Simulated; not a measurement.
# CO on a TiAl(101) slab cut from the P4/mmm phase: a line through an energy map

Program: an electronic-structure code. Level of theory: DFT PBE, scalar-relativistic, plane waves, PAW. These are calculated values, not measurements.

## Step 1: The structure to begin with

The structure is triclinic, space group P1 (No. 1). The conventional cell has a = 4.958 Å, b = 5.644 Å, c = 22.687 Å, α = 90.00°, β = 90.00°, γ = 90.00°. Ti (site symmetry 1) is surrounded by 3 Ti at 2.78 to 2.82 Å and 6 Al at 2.84 to 2.85 Å. Al (site symmetry 1) has 3 Al at 2.77 to 2.82 Å and 6 Ti at 2.85 to 2.86 Å as nearest neighbours. Around Ti (site symmetry 1) lie 4 Ti at 2.74 to 2.82 Å and 8 Al at 2.84 to 2.91 Å. Al (site symmetry 1) is surrounded by 4 Al at 2.77 to 2.87 Å and 8 Ti at 2.80 to 2.86 Å.

As a file:

```xyz
14
Lattice="5.6442 0.0000 0.0000 0.0000 4.9582 0.0000 0.0000 0.0000 22.6873" Properties=species:S:1:pos:R:3 pbc="T T T"
Ti    0.0000    1.6063    4.0000
Ti    2.8221    1.6063    4.0000
Al    1.4110    4.0854    4.0000
Al    4.2331    4.0854    4.0000
Ti    0.0000    3.1619    6.3057
Ti    2.8221    3.1619    6.3057
Al    1.4110    0.6952    6.2849
Al    4.2331    0.6952    6.2849
Ti    0.0000    4.7578    8.5307
Ti    2.8221    4.7578    8.5307
Al    1.4110    2.2640    8.6873
Al    4.2331    2.2640    8.6873
C     1.4110    2.2640   10.3673
O     1.9653    3.2378   10.6675
```

This is the start of the line's first point, built on a substrate relaxed beforehand with the same method.

## Step 2: The scan

Atoms count from 1 in the order of the input.

CO stands on one site of a rigid substrate while its tilt and height are varied at a fixed bond length.

The axes are (1) tilt of the C13-O14 axis from the surface normal: 7 values from 0 to 90 °; (2) height of C13 above the plane of Al11: 6 values from 1.68 to 3.23 Å.

Nothing else is relaxed. Points are written as (first, second).

## Step 3: The run at (75°, 1.68 Å)

The cell repeats along c, and a dipole correction in the vacuum removes the field between the copies.

input.yaml reads:

```yaml
crystal:
  lattice:
    - [5.6441828185, 0.0, 0.0]
    - [0.0, 4.9582470464, 0.0]
    - [0.0, 0.0, 22.6873157978]
  atoms:
    - { symbol: Ti, position: [0.0, 0.3239558521, 0.1763099714] }
    - { symbol: Ti, position: [0.5, 0.3239558521, 0.1763099714] }
    - { symbol: Al, position: [0.25, 0.8239558521, 0.1763099714] }
    - { symbol: Al, position: [0.75, 0.8239558521, 0.1763099714] }
    - { symbol: Ti, position: [0.0, 0.6377058016, 0.2779398612] }
    - { symbol: Ti, position: [0.5, 0.6377058016, 0.2779398612] }
    - { symbol: Al, position: [0.25, 0.1402178082, 0.2770225335] }
    - { symbol: Al, position: [0.75, 0.1402178082, 0.2770225335] }
    - { symbol: Ti, position: [0.0, 0.9595688129, 0.3760110215] }
    - { symbol: Ti, position: [0.5, 0.9595688129, 0.3760110215] }
    - { symbol: Al, position: [0.25, 0.456610508, 0.3829151] }
    - { symbol: Al, position: [0.75, 0.456610508, 0.3829151] }
    - { symbol: C, position: [0.25, 0.456610508, 0.456965288] }
    - { symbol: O, position: [0.3481989531, 0.6530084143, 0.4701986778] }
basis:
  ecutwfc: 420
kpoints:
  mp_grid: { grid: [5, 6, 1] }
hamiltonian:
  xc: pbe
scf:
  occupations: { method: gaussian, width: 0.1 }
output:
  forces: true
  eigenvalues: true
efield:
  axis: 3
  dipole_correction: true
  ramp_width: 0.04
```

On the command line:

```sh
$ dft run input.yaml --threads 4 --pin off --max-ram 12288MiB --backend cpu --events-out ev --progress --plain --runs-dir out
```

What time and memory should one allow on 4 threads of Arm Neoverse V2, shared host?

About 16 s, with a peak of 1.4 GiB.
